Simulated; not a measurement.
**LuTl (P4/mmm): band structure**

Does LuTl (P4/mmm) have a gap, and where are its band edges? Aim: a band structure, for LuTl (P4/mmm), run from a script.

Computed with an electronic-structure code through its Python package. Level of theory: DFT r2SCAN, plane waves, PAW.

### 1 Starting point

The structure is tetragonal, space group P4/mmm (No. 123). Conventional cell: a = 3.595 Å, b = 3.595 Å, c = 3.942 Å, α = 90.00°, β = 90.00°, γ = 90.00°. Around Lu (site symmetry 4/mmm) lie 8 Tl at 3.22 Å and 4 Lu at 3.59 Å. Tl (site symmetry 4/mmm) is surrounded by 8 Lu at 3.22 Å and 4 Tl at 3.59 Å.

The script holds or builds the structure itself.

### 2 Script

bands_lutl.py

```python
# -*- coding: utf-8 -*-
"""Band structure of LuTl."""

from collections import Counter
import argparse
import json

import dft as az
import matplotlib.pyplot as plt
import numpy as np

parser = argparse.ArgumentParser(description="Band structure of LuTl.")
parser.add_argument("--cutoff-ev", type=float, required=True, help="basis")
parser.add_argument("--xc", required=True, help="exchange-correlation functional")
parser.add_argument("--filling", required=True, help="how the bands are filled")
parser.add_argument("--k-density", type=float, required=True, help="k-point sampling")
parser.add_argument("--n-empty", type=int, required=True, help="SCF control")
args = parser.parse_args()


def main():
    lattice = az.Lattice.of(
        [3.594872, 0.0, 0.0],
        [0.0, 3.594872, 0.0],
        [0.0, 0.0, 3.941507],
    )
    sites = [
        ("Lu", [0.0, 0.0, 0.0]),
        ("Tl", [0.5, 0.5, 0.5]),
    ]
    lutl = az.Crystal(lattice=lattice)
    for symbol, position in sites:
        lutl = lutl.atom(symbol, position)

    # high-symmetry points in fractions of the reciprocal vectors
    path = [
        ("G", (0.0, 0.0, 0.0)),
        ("X", (0.0, 0.5, 0.0)),
        ("M", (0.5, 0.5, 0.0)),
        ("G", (0.0, 0.0, 0.0)),
        ("Z", (0.0, 0.0, 0.5)),
        ("R", (0.0, 0.5, 0.5)),
    ]
    calculation = (
        lutl.calculation()
        .scf(lower_state_search="light", algorithm="direct_min")
        .basis(args.cutoff_ev, density_ratio=6)
        .accuracy("low")
        .functional(args.xc)
        .occupations(args.filling)
        .kpoints(density=args.k_density)
        .pseudopotentials("paw")
        .band_structure([point for _, point in path], intervals=4)
        .scf(extra_bands=args.n_empty)
        .density_of_states(energy_step=0.1, method="smearing", broadening_width=0.2, projected=True)
    )
    out = calculation.run(events_out="events.ndjson")
    report = out.report
    with open("events.ndjson") as stream:
        kinds = Counter(json.loads(line)["event"] for line in stream)
    print("events:", {kind: kinds[kind] for kind in ("scf_iter", "scf_done", "notice", "finished")})

    print(f"free energy      {report['free_energy_ev']:.5f} eV")
    print(f"per atom         {report['free_energy_ev'] / len(out.lattice.sites):.5f} eV")
    print(f"SCF iterations   {report['n_iterations']}  (converged: {report['converged']})")

    dos = out.density_of_states()
    energy = np.asarray(dos.energies_ev) - dos.fermi_ev
    projected = out.projected_density_of_states()
    # electrons in each projected shell, from the curves below the Fermi level
    step = energy[1] - energy[0]
    for index, site in enumerate(projected.sites):
        for shell in site.shells:
            curve = sum(np.sum(part.g_bin_mean_per_ev, axis=0) for part in shell.curves)
            print(f"site {index} {site.species:2s} {shell.label:3s} filled {curve[energy <= 0].sum() * step:7.3f}  at E_F {np.interp(0, energy, curve):7.3f} /eV")

    bands = out.band_structure()
    fermi = bands.fermi_energy_ev
    print(f"zero of the bands: {fermi:.3f} eV, the Fermi level found on the SCF mesh")
    reciprocal = 2 * np.pi * np.linalg.inv(out.lattice.cell_ang).T
    steps = np.linalg.norm(np.diff(bands.kpoints_frac @ reciprocal, axis=0), axis=1)
    distance = np.concatenate([[0], np.cumsum(steps)])
    fig, ax = plt.subplots(figsize=(5, 4))
    for channel, colour in zip(bands.channels, ("C0", "C3")):
        ax.plot(distance, channel.eigenvalues_ev - fermi, colour, lw=1)
    ax.set_xticks(distance[::4], [label for label, _ in path])
    ax.set(ylim=(-6, 6), ylabel="E - E_F (eV)", xlim=(0, distance[-1]))
    ax.grid(axis="x")
    fig.savefig("bands.png", dpi=100)
    first = bands.channels[0].eigenvalues_ev - fermi
    near = np.argsort(np.abs(first.mean(axis=0)))[:4]
    for band in sorted(near):
        print(f"band {band + 1}: {first[:, band].min():.3f} to {first[:, band].max():.3f} eV")


if __name__ == "__main__":
    main()
```

### 3 The run

Run with:

```console
> python bands_lutl.py --cutoff-ev 500.0 --xc r2scan --filling Fermi-Dirac --k-density 3.4 --n-empty 6
```

Log:

```text
events: {'scf_iter': 7, 'scf_done': 1, 'notice': 4, 'finished': 1}
free energy      -26202.92620 eV
per atom         -13101.46310 eV
SCF iterations   7  (converged: True)
site 0 Lu 5S  filled   1.974  at E_F   0.000 /eV
site 0 Lu 6S  filled   0.412  at E_F   0.067 /eV
site 0 Lu 5P  filled   5.980  at E_F   0.005 /eV
site 0 Lu 5D  filled   2.061  at E_F   1.033 /eV
site 0 Lu 4F  filled  13.994  at E_F   0.002 /eV
site 1 Tl 6S  filled   1.297  at E_F   0.109 /eV
site 1 Tl 6P  filled   2.268  at E_F   0.335 /eV
site 1 Tl 5D  filled   9.919  at E_F   0.020 /eV
zero of the bands: 14.386 eV, the Fermi level found on the SCF mesh
band 18: -5.362 to -0.071 eV
band 19: -1.992 to 0.220 eV
band 20: -0.657 to 1.954 eV
band 21: 0.919 to 3.802 eV
```

Run time: 57 s. Hardware: 1 thread of Arm Neoverse N1, shared host; peak memory 0.6 GiB.

Lines on the test bed's own set-up are left out of the output.

A comment line of the script is reworded here; the code is as run.

### 4 The run's own record

The report of the run holds:

```csv
item,value
SCF cycles in all,7
k-points solved,40
plane waves,1311
bands,25
valence electrons,38
free energy (eV),-26202.92620
Fermi level (eV),14.386
"lowest empty less highest filled level on the mesh, by band count (eV)",-3.115
```

### 5 Bands along the path

The run's results hold a band table, bands.tsv.

bands.tsv at the labelled points (eV, zero at the Fermi level; the bands nearest the Fermi level):

```
point  band 16  band 17  band 18  band 19  band 20  band 21  band 22  band 23
    Γ    -5.79    -5.79    -0.07     0.02     1.85     3.80     3.80     4.09
    X    -5.78    -5.76    -5.04    -0.02     0.27     1.36     3.98     5.66
    M    -5.79    -5.78    -1.84    -1.84     0.03     2.43     2.43     4.33
    Γ    -5.79    -5.79    -0.07     0.02     1.85     3.80     3.80     4.09
    Z    -5.77    -5.77    -5.36     0.03     1.24     1.24     4.02     4.47
    R    -5.79    -5.76    -2.35    -1.99    -0.66     2.99     3.32     4.63
```

### 6 Density of states

From dos.tsv among the run's results, states per cell in windows of 2 eV from the Fermi level (on a coarse mesh the curve is spiky, and it ends where the bands solved end):

```csv
from,to,states
-10,-8,0.67
-8,-6,2.03
-6,-4,13.53
-4,-2,1.58
-2,0,2.13
0,2,3.30
2,4,3.38
4,6,3.29
6,8,1.88
```

### 7 Summary of results

```
         quantity                                 value
      free energy  -26202.9262 eV (-13101.4631 eV/atom)
bands on the path                 cross the Fermi level
```

In words: Bands cross the Fermi level along the path, so it is a metal at this level. Reading the output:
- The mesh is modest for a metal, so energies can be off by several to tens of meV an atom and pressures by half a GPa or more; differences at equal mesh fare better.
- Projections exist only for the shells that the potentials hold, some of them semicore, and samples at single energies can miss narrow peaks.
- The structure comes from a database of computed cells and needn't be a stable or known phase.
- Gaps and levels are Kohn-Sham values on a finite set of k-points, without spin-orbit coupling.
- The computed bands are complete only to about 4.6 eV above the Fermi level; beyond that the density of states is undercounted.
